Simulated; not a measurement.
**FeSi: relaxing cell and atoms and single point**

The task, for FeSi: 2 runs in a chain (relaxing cell and atoms and single point).

Program: an electronic-structure code. Level of theory: DFT PBE, scalar-relativistic, plane waves, PAW, and further levels as typed in the inputs. These are calculated values, not measurements.

**What was measured.**

“Near coincidence of metal-insulator transition and quantum critical fluctuations: Electronic ground state and magnetic order in Fe1-xCoxSi”, 2023, arxiv:2303.13999 reports, for a powder of FeSi at 300 K: lattice constant a 4.4845 ± 0.0002 Å.

The runs below are set against these values where they give the same quantity.

### 1 The system as given

It takes space group P2_13 (No. 198, cubic). Conventional cell: a = 4.551 Å, b = 4.551 Å, c = 4.551 Å, α = 90.00°, β = 90.00°, γ = 90.00°. Fe (site symmetry 3) is surrounded by 7 Si at 2.32 to 2.55 Å. Around Si (site symmetry 3) lie 7 Fe at 2.32 to 2.55 Å.

Coordinates:

```
Fe Si
1.0
     4.55070    0.00000    0.00000
     0.00000    4.55070    0.00000
     0.00000    0.00000    4.55070
Fe Si
4 4
Direct
  0.13652 0.13652 0.13652
  0.36348 0.86348 0.63652
  0.63652 0.36348 0.86348
  0.86348 0.63652 0.36348
  0.84240 0.84240 0.84240
  0.65760 0.15760 0.34240
  0.34240 0.65760 0.15760
  0.15760 0.34240 0.65760
```

### 2 Relaxing cell and atoms: FeSi, no spin

input.yaml reads:

```yaml
crystal:
  lattice:
    - [4.5507, 0.0, 0.0]
    - [0.0, 4.5507, 0.0]
    - [0.0, 0.0, 4.5507]
  atoms:
    - { symbol: Fe, position: [0.13652, 0.13652, 0.13652] }
    - { symbol: Fe, position: [0.36348, 0.86348, 0.63652] }
    - { symbol: Fe, position: [0.63652, 0.36348, 0.86348] }
    - { symbol: Fe, position: [0.86348, 0.63652, 0.36348] }
    - { symbol: Si, position: [0.8424, 0.8424, 0.8424] }
    - { symbol: Si, position: [0.6576, 0.1576, 0.3424] }
    - { symbol: Si, position: [0.3424, 0.6576, 0.1576] }
    - { symbol: Si, position: [0.1576, 0.3424, 0.6576] }
scf:
  occupations: { method: gaussian, width: 0.02 }
output:
  forces: true
  stress: true
  eigenvalues: true
hamiltonian:
  xc: pbe
kpoints:
  mp_grid: { grid: [10, 10, 10] }
relax:
  f_tol: 0.002
  max_steps: 60
  cell: { stress_tol: 0.03 }
```

Started as:

```
$ dft run input.yaml --threads 8 --pin off --max-ram 16384MiB --backend cpu --events-out ev --progress --plain --runs-dir out
```

Log:

```text
Warning: RAYON_NUM_THREADS=8 ignored (pool sized by the plan → 8); use --threads N
Engine: dft, x86_64-unknown-linux-gnu
Pseudopotentials: kind: paw
Pseudopotential: Fe, paw, valence charge 16, recommended cutoff 420 eV (normal), Fe.paw
Pseudopotential: Si, paw, valence charge 4, recommended cutoff 420 eV (normal), Si.paw
Functional definition: PBE
  parameter kappa = 0.804
  parameter beta = 0.06672455060314922
  exchange = pbe_x(kappa = kappa, mu = beta*pi^2/3)
  correlation = pbe_c(beta = beta)
Crystal: 8 atoms, lattice volume = 94.240 Å³
Basis set: ecut = 420 eV, 1839 PW (Γ), exchange–correlation on 64×64×64 points (8 copies of the dense FFT grid, shifted against one another)
Bands: 48, of which v1, the nominal top of the filled ones, is band 40 counted from 1 (39 counted from 0)
Symmetry: 12 space group operations
Space group: P213 (ITA 198), of the structure as read, at distance tolerance 4.6e-5 Å
k-points: 76 of 1000 (time reversal used)
Non-local potential: Fe, projectors of the file, l = 0: 3, l = 1: 2, l = 2: 3, l = 3: 1
Non-local potential: Si, projectors of the file, l = 0: 2, l = 1: 2, l = 2: 2
PAW form: soft (Blöchl's): semilocal exchange-correlation on the pseudo side does not see the compensation charge
PAW one-centre angular grid: Fe, 590 points (default); XC on 64 Gauss nodes
PAW one-centre angular grid: Si, 110 points (default); XC on 64 Gauss nodes
Initial density: superposition of atomic densities (neutral atoms: chi_scale 0, normalization atom), corrected by the library's trained network
Initial wavefunctions: pseudopotential atomic-orbital guess
Functional: x = pbe(κ = 0.804, μ = 0.2195149727645171), c = pbe(β = 0.06672455060314922)
SCF iter   1: F=—  HF=-20468.986867 eV  |F-HF|=—  |Δ(HF+E_count)|=         —  Δρ=1.15e-2  dr2=3.59e-2  ethr=1.77e-3  ⟨swp⟩=6.4  Hψ=13855  notcnv=0  defer=1
preconditioner: auto → Resta (q_TF=auto, 2.655 Å⁻¹)  ε∞=25.0  [insulator: Δε(μ)=0.160 eV  Ē_g=5.404 eV  σ=0.020 eV  W_gap=1.00  n_scr=26 (ndim 8)  ℏωp=26.5 eV  f_vac=0.000  D(μ)=0.00/eV (n_scr^D=0)  ε∞_Penn≈25.0]
SCF iter   2: F=—  HF=-20468.974589 eV  |F-HF|=—  |Δ(HF+E_count)|=   1.23e-2  Δρ=4.63e-3  dr2=7.39e-3  ethr=4.49e-5  ⟨swp⟩=2.1  Hψ=4932  notcnv=0  defer=223
SCF iter   3: F=—  HF=-20468.973089 eV  |F-HF|=—  |Δ(HF+E_count)|=   1.50e-3  Δρ=8.63e-4  dr2=3.56e-4  ethr=9.24e-6  ⟨swp⟩=2.0  Hψ=5027  notcnv=0  defer=223
SCF iter   4: F=—  HF=-20468.973078 eV  |F-HF|=—  |Δ(HF+E_count)|=   1.08e-5  Δρ=2.95e-4  dr2=6.84e-5  ethr=4.45e-7  ⟨swp⟩=2.1  Hψ=5414  notcnv=0  defer=223
SCF iter   5: F=—  HF=-20468.972850 eV  |F-HF|=—  |Δ(HF+E_count)|=   2.28e-4  Δρ=6.69e-5  dr2=3.02e-6  ethr=8.55e-8  ⟨swp⟩=2.0  Hψ=4746  notcnv=0  defer=223
SCF iter   6: F=—  HF=-20468.972850 eV  |F-HF|=—  |Δ(HF+E_count)|=   6.94e-7  Δρ=1.45e-5  dr2=1.09e-7  ethr=3.77e-9  ⟨swp⟩=2.0  Hψ=5077  notcnv=0  defer=223
SCF iter   7: F=-20468.972850 eV  HF=-20468.972850 eV  |F-HF|=1.00e-8  |Δ(HF+E_count)|=   1.36e-8  Δρ=4.02e-6  dr2=1.10e-8  ethr=1.25e-10  ⟨swp⟩=8.6  Hψ=13081  notcnv=0
SCF 1 converged in 7 iterations: F = -20468.972850 eV  dr2 = 1.10e-8
relax step   1: F+E_penalty+E_count = -20468.97284952 eV  Δ(F+E_penalty+E_count) = +0.000e0 eV  max|allowed force component| = 1.641e-1 eV/Å  Δτ_max = 0.0000 Å  P = -13.781 GPa  Ω = 94.240 Å³  (7 SCF iters, dr2 threshold 1.00e-7 eV, accepted)
Crystal: 8 atoms, lattice volume = 90.016 Å³
Basis set: ecut = 420 eV, 1791 PW (Γ), exchange–correlation on 64×64×64 points (8 copies of the dense FFT grid, shifted against one another)
Initial density: handed on by an earlier stage of this run
Initial wavefunctions: those handed on with the density
iter 1 solved again at ethr=5.71e-5 eV; its pass at ethr=3.10e-3 eV (dr2=4.57e-2 eV) is discarded
SCF iter   1: F=—  HF=-20469.241508 eV  |F-HF|=—  |Δ(HF+E_count)|=         —  Δρ=9.10e-3  dr2=5.01e-2  ethr=5.71e-5  ⟨swp⟩=2.0  Hψ=16513  notcnv=0
preconditioner: auto → Resta (q_TF=auto, 2.675 Å⁻¹)  ε∞=23.7  [insulator: Δε(μ)=0.154 eV  Ē_g=5.686 eV  σ=0.020 eV  W_gap=1.00  n_scr=26 (ndim 8)  ℏωp=27.1 eV  f_vac=0.000  D(μ)=0.00/eV (n_scr^D=0)  ε∞_Penn≈23.7]
SCF iter   2: F=—  HF=-20469.233151 eV  |F-HF|=—  |Δ(HF+E_count)|=   8.36e-3  Δρ=2.24e-3  dr2=3.37e-3  ethr=5.71e-5  ⟨swp⟩=2.0  Hψ=5323  notcnv=0
SCF iter   3: F=—  HF=-20469.232152 eV  |F-HF|=—  |Δ(HF+E_count)|=   1.00e-3  Δρ=8.96e-4  dr2=7.79e-4  ethr=4.21e-6  ⟨swp⟩=2.0  Hψ=5429  notcnv=0
SCF iter   4: F=—  HF=-20469.231819 eV  |F-HF|=—  |Δ(HF+E_count)|=   3.33e-4  Δρ=4.10e-4  dr2=1.65e-4  ethr=9.74e-7  ⟨swp⟩=2.0  Hψ=5860  notcnv=0
SCF iter   5: F=—  HF=-20469.231793 eV  |F-HF|=—  |Δ(HF+E_count)|=   2.62e-5  Δρ=7.23e-5  dr2=2.90e-6  ethr=2.06e-7  ⟨swp⟩=2.0  Hψ=4560  notcnv=0
SCF iter   6: F=-20469.231793 eV  HF=-20469.231793 eV  |F-HF|=1.16e-7  |Δ(HF+E_count)|=   4.03e-7  Δρ=2.12e-5  dr2=1.84e-7  ethr=1.00e-9  ⟨swp⟩=6.0  Hψ=15875  notcnv=0
SCF 2 converged in 6 iterations: F = -20469.231793 eV  dr2 = 1.84e-7
relax step   2: F+E_penalty+E_count = -20469.23179312 eV  Δ(F+E_penalty+E_count) = -2.589e-1 eV  max|allowed force component| = 9.714e-2 eV/Å  Δτ_max = 0.0040 Å  P = -5.247 GPa  Ω = 90.016 Å³  energy of the carried Pulay correction = +1.522e-3 eV  (6 SCF iters, dr2 threshold 8.00e-7 eV, accepted)
Crystal: 8 atoms, lattice volume = 87.669 Å³
Basis set: ecut = 420 eV, 1743 PW (Γ), exchange–correlation on 64×64×64 points (8 copies of the dense FFT grid, shifted against one another)
iter 1 solved again at ethr=2.15e-5 eV; its pass at ethr=3.10e-3 eV (dr2=1.72e-2 eV) is discarded
SCF iter   1: F=—  HF=-20469.274447 eV  |F-HF|=—  |Δ(HF+E_count)|=         —  Δρ=5.56e-3  dr2=1.85e-2  ethr=2.15e-5  ⟨swp⟩=2.0  Hψ=16442  notcnv=0
preconditioner: auto → Resta (q_TF=auto, 2.687 Å⁻¹)  ε∞=23.1  [insulator: Δε(μ)=0.168 eV  Ē_g=5.843 eV  σ=0.020 eV  W_gap=1.00  n_scr=26 (ndim 8)  ℏωp=27.5 eV  f_vac=0.000  D(μ)=0.00/eV (n_scr^D=0)  ε∞_Penn≈23.1]
SCF iter   2: F=—  HF=-20469.271191 eV  |F-HF|=—  |Δ(HF+E_count)|=   3.26e-3  Δρ=1.57e-3  dr2=1.74e-3  ethr=2.15e-5  ⟨swp⟩=2.0  Hψ=5298  notcnv=0
SCF iter   3: F=—  HF=-20469.270682 eV  |F-HF|=—  |Δ(HF+E_count)|=   5.09e-4  Δρ=6.01e-4  dr2=3.54e-4  ethr=2.17e-6  ⟨swp⟩=2.0  Hψ=5529  notcnv=0
SCF iter   4: F=—  HF=-20469.270445 eV  |F-HF|=—  |Δ(HF+E_count)|=   2.37e-4  Δρ=2.55e-4  dr2=5.93e-5  ethr=4.42e-7  ⟨swp⟩=2.0  Hψ=5472  notcnv=0
SCF iter   5: F=—  HF=-20469.270436 eV  |F-HF|=—  |Δ(HF+E_count)|=   8.92e-6  Δρ=4.73e-5  dr2=1.21e-6  ethr=7.42e-8  ⟨swp⟩=2.0  Hψ=4594  notcnv=0
SCF iter   6: F=-20469.270436 eV  HF=-20469.270436 eV  |F-HF|=5.89e-8  |Δ(HF+E_count)|=   1.79e-7  Δρ=1.47e-5  dr2=9.28e-8  ethr=1.00e-9  ⟨swp⟩=5.8  Hψ=15404  notcnv=0
SCF 3 converged in 6 iterations: F = -20469.270436 eV  dr2 = 9.28e-8
relax step   3: F+E_penalty+E_count = -20469.27043630 eV  Δ(F+E_penalty+E_count) = -3.864e-2 eV  max|allowed force component| = 1.372e-2 eV/Å  Δτ_max = 0.0075 Å  P = +0.752 GPa  Ω = 87.669 Å³  energy of the carried Pulay correction = +2.398e-3 eV  (6 SCF iters, dr2 threshold 8.00e-7 eV, accepted)
Crystal: 8 atoms, lattice volume = 87.944 Å³
iter 1 solved again at ethr=1.60e-6 eV; its pass at ethr=3.10e-3 eV (dr2=1.28e-3 eV) is discarded
SCF iter   1: F=—  HF=-20469.270945 eV  |F-HF|=—  |Δ(HF+E_count)|=         —  Δρ=2.34e-3  dr2=1.26e-3  ethr=1.60e-6  ⟨swp⟩=2.1  Hψ=14717  notcnv=0
preconditioner: auto → Resta (q_TF=auto, 2.686 Å⁻¹)  ε∞=23.3  [insulator: Δε(μ)=0.166 eV  Ē_g=5.814 eV  σ=0.020 eV  W_gap=1.00  n_scr=26 (ndim 8)  ℏωp=27.4 eV  f_vac=0.000  D(μ)=0.00/eV (n_scr^D=0)  ε∞_Penn≈23.3]
SCF iter   2: F=—  HF=-20469.270890 eV  |F-HF|=—  |Δ(HF+E_count)|=   5.52e-5  Δρ=1.24e-3  dr2=4.13e-4  ethr=1.57e-6  ⟨swp⟩=1.0  Hψ=3648  notcnv=0
SCF iter   3: F=—  HF=-20469.270714 eV  |F-HF|=—  |Δ(HF+E_count)|=   1.76e-4  Δρ=1.26e-4  dr2=1.21e-5  ethr=5.16e-7  ⟨swp⟩=2.8  Hψ=6788  notcnv=0
SCF iter   4: F=—  HF=-20469.270710 eV  |F-HF|=—  |Δ(HF+E_count)|=   3.79e-6  Δρ=5.19e-5  dr2=1.47e-6  ethr=1.51e-8  ⟨swp⟩=2.0  Hψ=5472  notcnv=0
iter 5 did not close the SCF: its close was put off for the readings that it lacked (scf_convergence_deferred on its scf_iter line)
SCF iter   5: F=-20469.270710 eV  HF=-20469.270710 eV  |F-HF|=8.79e-9  |Δ(HF+E_count)|=   1.82e-7  Δρ=1.19e-5  dr2=5.68e-8  ethr=1.84e-9  ⟨swp⟩=2.0  Hψ=4855  notcnv=0
SCF iter   6: F=-20469.270710 eV  HF=-20469.270710 eV  |F-HF|=5.10e-9  |Δ(HF+E_count)|=   3.50e-9  Δρ=3.29e-6  dr2=7.00e-9  ethr=7.10e-11  ⟨swp⟩=1.4  Hψ=11250  notcnv=0
SCF 4 converged in 6 iterations: F = -20469.270710 eV  dr2 = 7.00e-9
relax step   4: F+E_penalty+E_count = -20469.27070971 eV  Δ(F+E_penalty+E_count) = -2.734e-4 eV  max|allowed force component| = 3.207e-2 eV/Å  Δτ_max = 0.0077 Å  P = +0.250 GPa  Ω = 87.944 Å³  energy of the carried Pulay correction = +2.295e-3 eV  (6 SCF iters, dr2 threshold 8.00e-7 eV, accepted)
Crystal: 8 atoms, lattice volume = 88.005 Å³
iter 1 solved again at ethr=5.89e-7 eV; its pass at ethr=3.10e-3 eV (dr2=4.71e-4 eV) is discarded
SCF iter   1: F=—  HF=-20469.271489 eV  |F-HF|=—  |Δ(HF+E_count)|=         —  Δρ=1.32e-3  dr2=4.73e-4  ethr=5.89e-7  ⟨swp⟩=2.6  Hψ=13746  notcnv=0
preconditioner: auto → Resta (q_TF=auto, 2.685 Å⁻¹)  ε∞=23.3  [insulator: Δε(μ)=0.162 eV  Ē_g=5.808 eV  σ=0.020 eV  W_gap=1.00  n_scr=26 (ndim 8)  ℏωp=27.4 eV  f_vac=0.000  D(μ)=0.00/eV (n_scr^D=0)  ε∞_Penn≈23.3]
SCF iter   2: F=—  HF=-20469.271454 eV  |F-HF|=—  |Δ(HF+E_count)|=   3.55e-5  Δρ=7.00e-4  dr2=1.52e-4  ethr=5.89e-7  ⟨swp⟩=1.0  Hψ=3648  notcnv=0
SCF iter   3: F=—  HF=-20469.271297 eV  |F-HF|=—  |Δ(HF+E_count)|=   1.57e-4  Δρ=7.34e-5  dr2=4.32e-6  ethr=1.90e-7  ⟨swp⟩=2.7  Hψ=6673  notcnv=0
SCF iter   4: F=—  HF=-20469.271296 eV  |F-HF|=—  |Δ(HF+E_count)|=   1.24e-6  Δρ=3.24e-5  dr2=5.88e-7  ethr=5.40e-9  ⟨swp⟩=2.0  Hψ=5470  notcnv=0
iter 5 did not close the SCF: its close was put off for the readings that it lacked (scf_convergence_deferred on its scf_iter line)
SCF iter   5: F=-20469.271296 eV  HF=-20469.271296 eV  |F-HF|=3.25e-9  |Δ(HF+E_count)|=   5.98e-8  Δρ=6.10e-6  dr2=1.98e-8  ethr=7.35e-10  ⟨swp⟩=2.1  Hψ=4722  notcnv=0
SCF iter   6: F=-20469.271296 eV  HF=-20469.271296 eV  |F-HF|=1.11e-9  |Δ(HF+E_count)|=  5.46e-10  Δρ=1.97e-6  dr2=2.29e-9  ethr=2.47e-11  ⟨swp⟩=1.8  Hψ=11513  notcnv=0
SCF 5 converged in 6 iterations: F = -20469.271296 eV  dr2 = 2.29e-9
relax step   5: F+E_penalty+E_count = -20469.27129551 eV  Δ(F+E_penalty+E_count) = -5.858e-4 eV  max|allowed force component| = 1.035e-3 eV/Å  Δτ_max = 0.0042 Å  P = -0.015 GPa  Ω = 88.005 Å³  energy of the carried Pulay correction = +2.271e-3 eV  (6 SCF iters, dr2 threshold 1.57e-7 eV, accepted)
Basis set: ecut = 420 eV, 1743 PW (Γ), exchange–correlation on 60×60×60 points (8 copies of the dense FFT grid, shifted against one another)
Initial wavefunctions: pseudopotential atomic-orbital guess (no wavefunctions were taken with the density)
iter 1 solved again at ethr=5.42e-7 eV; its pass at ethr=3.10e-3 eV (dr2=4.34e-4 eV) is discarded
SCF iter   1: F=—  HF=-20469.269389 eV  |F-HF|=—  |Δ(HF+E_count)|=         —  Δρ=8.35e-5  dr2=6.30e-7  ethr=5.42e-7  ⟨swp⟩=3.0  Hψ=22762  notcnv=0
eigensolver tolerance schedule: the retry pair's looser diagonalisation over-reported the residual by 687.14 of it (diagonalisation noise at 0.14 of the residual, at the tolerance the schedule requests for it); recorded, not acted on — ethr = c·dr2/N_el stays at c = 1.0e-1
preconditioner: auto → Resta (q_TF=auto, 2.685 Å⁻¹)  ε∞=23.3  [insulator: Δε(μ)=0.163 eV  Ē_g=5.809 eV  σ=0.020 eV  W_gap=1.00  n_scr=26 (ndim 8)  ℏωp=27.4 eV  f_vac=0.000  D(μ)=0.00/eV (n_scr^D=0)  ε∞_Penn≈23.3]
SCF iter   2: F=—  HF=-20469.269332 eV  |F-HF|=—  |Δ(HF+E_count)|=   5.71e-5  Δρ=4.74e-5  dr2=5.11e-7  ethr=7.88e-10  ⟨swp⟩=2.0  Hψ=6688  notcnv=0
SCF iter   3: F=—  HF=-20469.269333 eV  |F-HF|=—  |Δ(HF+E_count)|=   4.41e-7  Δρ=1.15e-5  dr2=1.33e-8  ethr=6.38e-10  ⟨swp⟩=2.6  Hψ=5237  notcnv=0
SCF iter   4: F=—  HF=-20469.269333 eV  |F-HF|=—  |Δ(HF+E_count)|=   2.71e-8  Δρ=2.94e-6  dr2=3.48e-9  ethr=1.66e-11  ⟨swp⟩=2.0  Hψ=6384  notcnv=0
SCF iter   5: F=—  HF=-20469.269333 eV  |F-HF|=—  |Δ(HF+E_count)|=   1.58e-9  Δρ=4.71e-7  dr2=8.71e-11  ethr=4.35e-12  ⟨swp⟩=2.2  Hψ=6693  notcnv=0
SCF iter   6: F=-20469.269333 eV  HF=-20469.269333 eV  |F-HF|=1.46e-11  |Δ(HF+E_count)|=  3.64e-11  Δρ=7.35e-8  dr2=1.77e-12  ethr=1.00e-12  ⟨swp⟩=5.1  Hψ=16113  notcnv=0
SCF 6 converged in 6 iterations: F = -20469.269333 eV  dr2 = 1.77e-12
relax step   6: F+E_penalty+E_count = -20469.26933258 eV  Δ(F+E_penalty+E_count) = +1.963e-3 eV  max|allowed force component| = 9.929e-4 eV/Å  Δτ_max = 0.0000 Å  P = -0.023 GPa  Ω = 88.005 Å³  stress off target by 2.28e-2 GPa  SCF on the basis re-selected at this cell (its energy is not comparable with the rows above)  (6 SCF iters)
basis re-selected at this cell: Δ(F+E_penalty+E_count) = +1.963e-3 eV, ΔP = -0.008 GPa vs the last step (what re-selecting the basis moved, of the pressure what is left beyond the Pulay correction that the steps carried, after the strain that the cell walked since its last selection, with what the two solves' SCF thresholds leave and, on support functions, any second-order correction that the steps lacked; it is no measure of the basis error at this ecutwfc). The dense FFT grid was sized anew with the basis: this SCF ran on 30×30×30 points, the steps before it on 32×32×32, so part of this shift can come from that change (see relax.cell in the input reference). This SCF's stress stands 2.28e-2 GPa from its target on what of the cell is left free (relax.cell.stress_tol is 3.00e-2 GPa) and its largest allowed force component is 9.93e-4 eV/Å (relax.f_tol is 2.00e-3 eV/Å): within both
SCF converged after 6 iterations
Free energy (F): -20469.269333 eV
Harris-Foulkes:  -20469.269333 eV  (|F-HF|=1.46e-11)
Internal energy: -20469.269333 eV  (E = F + TS)
E sigma→0 (E₀):  -20469.269333 eV
Fermi energy:    16.754152 eV
--- Per-component energies (eV) ---
  E_band       = -798.999819
  E_kinetic    = 1611.141384
  E_local      = -10511.529425  (includes V_loc(G=0)·N_el)
  E_nonlocal   = 952.313899
  E_hartree    = 4579.343113
  E_xc         = -709.431612
  E_vxc        = -817.513465  (∫ρ·V_xc dr)
  E_paw        = -7507.417485  (= ΣΔE_a)
  E_vpaw       = -1192.102361  (= ΣTr[D̂ρ^β])
  E_aug_tail   = 0.003923  (compensation charges beyond the density's cutoff)
  E_ewald      = -8883.693129
  E_smearing   = -0.000000  (= −TS)
  E_closure    = -0.000000  (closes the sum)
  Σ components = -20469.269333   (vs F -20469.269333, Δ=0.00e0)
--- Forces (eV/Å), atoms counted from 1 ---
  atom   1  Fe    -0.00020574    -0.00020574    -0.00020574
  atom   2  Fe     0.00020574     0.00020574    -0.00020574
  atom   3  Fe    -0.00020574     0.00020574     0.00020574
  atom   4  Fe     0.00020574    -0.00020574     0.00020574
  atom   5  Si    -0.00099290    -0.00099290    -0.00099290
  atom   6  Si     0.00099290     0.00099290    -0.00099290
  atom   7  Si    -0.00099290     0.00099290     0.00099290
  atom   8  Si     0.00099290    -0.00099290     0.00099290
  max |Σ_I F_I| component: 7.85e-17 eV/Å
--- Stress (GPa, compression-positive) ---
       -0.022809      -0.000000       0.000000
       -0.000000      -0.022809      -0.000000
        0.000000      -0.000000      -0.022809
  P = ⅓ Tr σ = -0.0228 GPa (-0.228 kbar)
--- Band table (eV; the first three rows and the last of 76) ---
  k-point 0: bands = ["-69.9898", "-69.9705", "-69.9705", "-69.9705", "-36.3030", "-36.3030", "-36.3030", "-36.2409", "-36.0206", "-36.0206", "-36.0206", "-35.9628", "-35.9628", "-35.9419", "-35.9419", "-35.9419", "3.3876", "8.7613", "8.7613", "8.7613", "11.5846", "11.5846", "11.5846", "13.1924", "13.1924", "13.1924", "13.6711", "13.8899", "13.8899", "14.2393", "14.2393", "14.2393", "14.7863", "14.7863", "14.7863", "16.3811", "16.3811", "16.3811", "16.6250", "16.6250", "17.3389", "17.3389", "17.3389", "19.7055", "19.7055", "19.7055", "20.3009", "20.3009"]
  k-point 1: bands = ["-69.9895", "-69.9722", "-69.9704", "-69.9692", "-36.3076", "-36.3035", "-36.2970", "-36.2420", "-36.0281", "-36.0220", "-36.0115", "-35.9625", "-35.9613", "-35.9441", "-35.9430", "-35.9403", "3.4624", "8.1683", "8.8051", "9.2261", "11.1920", "11.6330", "12.0519", "12.6976", "13.0054", "13.6503", "13.6850", "13.8920", "13.9835", "14.2155", "14.2694", "14.2747", "14.6524", "14.7695", "14.9631", "16.2842", "16.2847", "16.5205", "16.6019", "16.6232", "17.1709", "17.3094", "17.5573", "19.3706", "19.5137", "19.8459", "20.0109", "20.4481"]
  k-point 2: bands = ["-69.9884", "-69.9744", "-69.9701", "-69.9685", "-36.3105", "-36.3048", "-36.2898", "-36.2452", "-36.0337", "-36.0258", "-36.0015", "-35.9619", "-35.9575", "-35.9466", "-35.9463", "-35.9395", "3.6852", "7.4470", "8.9345", "9.6119", "10.9301", "11.7566", "12.1985", "12.5775", "12.6506", "13.4837", "13.9391", "14.0447", "14.1616", "14.2018", "14.3016", "14.3374", "14.6627", "14.7133", "15.0927", "16.0463", "16.2298", "16.5383", "16.6185", "16.6350", "17.0329", "17.2246", "17.8913", "19.0921", "19.1912", "19.5806", "19.7484", "20.6837"]
  k-point 75: bands = ["-69.9753", "-69.9753", "-69.9753", "-69.9753", "-36.2892", "-36.2892", "-36.2892", "-36.2892", "-36.0143", "-36.0143", "-36.0143", "-36.0143", "-35.9379", "-35.9379", "-35.9379", "-35.9379", "7.5468", "7.5468", "7.5468", "7.5468", "10.1528", "10.1528", "10.1528", "10.1528", "13.9793", "13.9793", "13.9793", "13.9793", "14.1511", "14.1511", "14.1511", "14.1511", "15.9278", "15.9278", "15.9278", "15.9278", "16.0000", "16.0000", "16.0000", "16.0000", "17.1702", "17.1702", "17.1702", "17.1702", "22.2729", "22.2729", "22.2729", "22.2729"]
--- Relaxed structure (5 steps of the walk, 5 accepted, 1 SCFs on fresh bases) ---
  F+E_penalty+E_count = -20469.26933258 eV   max|allowed force component| = 9.929e-4 eV/Å   (the final SCF, on the basis selected at the relaxed cell)
  cell:  # Å, volume = 88.0051 Å³
    - [4.448046625617783, -1.5808674960178562e-33, 1.4765462906968809e-33]
    - [-1.645065160830764e-33, 4.448046625617783, -1.2839532962581572e-34]
    - [2.1185229388259594e-33, -3.851859888774472e-34, 4.448046625617783]
  atoms:
    - { symbol: Fe, position: [0.13600000918145214, 0.13600000918145214, 0.13600000918145214] }
    - { symbol: Fe, position: [0.3639999908185479, 0.8639999908185477, 0.636000009181452] }
    - { symbol: Fe, position: [0.636000009181452, 0.3639999908185479, 0.8639999908185477] }
    - { symbol: Fe, position: [0.8639999908185477, 0.636000009181452, 0.3639999908185479] }
    - { symbol: Si, position: [0.8407286525044136, 0.8407286525044136, 0.8407286525044136] }
    - { symbol: Si, position: [0.6592713474955862, 0.15927134749558636, 0.3407286525044135] }
    - { symbol: Si, position: [0.3407286525044135, 0.6592713474955862, 0.15927134749558636] }
    - { symbol: Si, position: [0.15927134749558636, 0.3407286525044135, 0.6592713474955862] }
```

Wall time 16 s (8 threads of Intel Xeon 6975P-C (Granite Rapids), shared host); peak memory 0.7 GiB.

The steps of the relaxation:

```
step  energy from step 1 (eV/cell)  largest force component (eV/Å)  pressure (GPa)  volume (Å³)
   1                        0.0000                          0.1641          -13.78        94.24
   2                       -0.2589                          0.0971           -5.25        90.02
   3                       -0.2976                          0.0137            0.75        87.67
   4                       -0.2979                          0.0321            0.25        87.94
   5                       -0.2984                          0.0010           -0.02        88.01
   6                       -0.2965                          0.0010           -0.02        88.01
```

Step 1 is the start. Step 6 repeats the geometry before it on a plane-wave basis chosen anew for that cell, so its energy need not be comparable with the rows above.

|  | before | after | change |
| --- | --- | --- | --- |
| a (Å) | 4.551 | 4.448 | -2.3 % |
| b (Å) | 4.551 | 4.448 | -2.3 % |
| c (Å) | 4.551 | 4.448 | -2.3 % |
| volume (Å³/atom) | 11.78 | 11.00 | -6.6 % |
| shortest distance (Å) | 2.318 | 2.275 | -1.9 % |
| space group (0.01 Å) | P2_13 | P2_13 | same |

Forces and stress were held to the start's 12 operations: a distortion of lower symmetry was not tested.

[end of part 1 of 2]
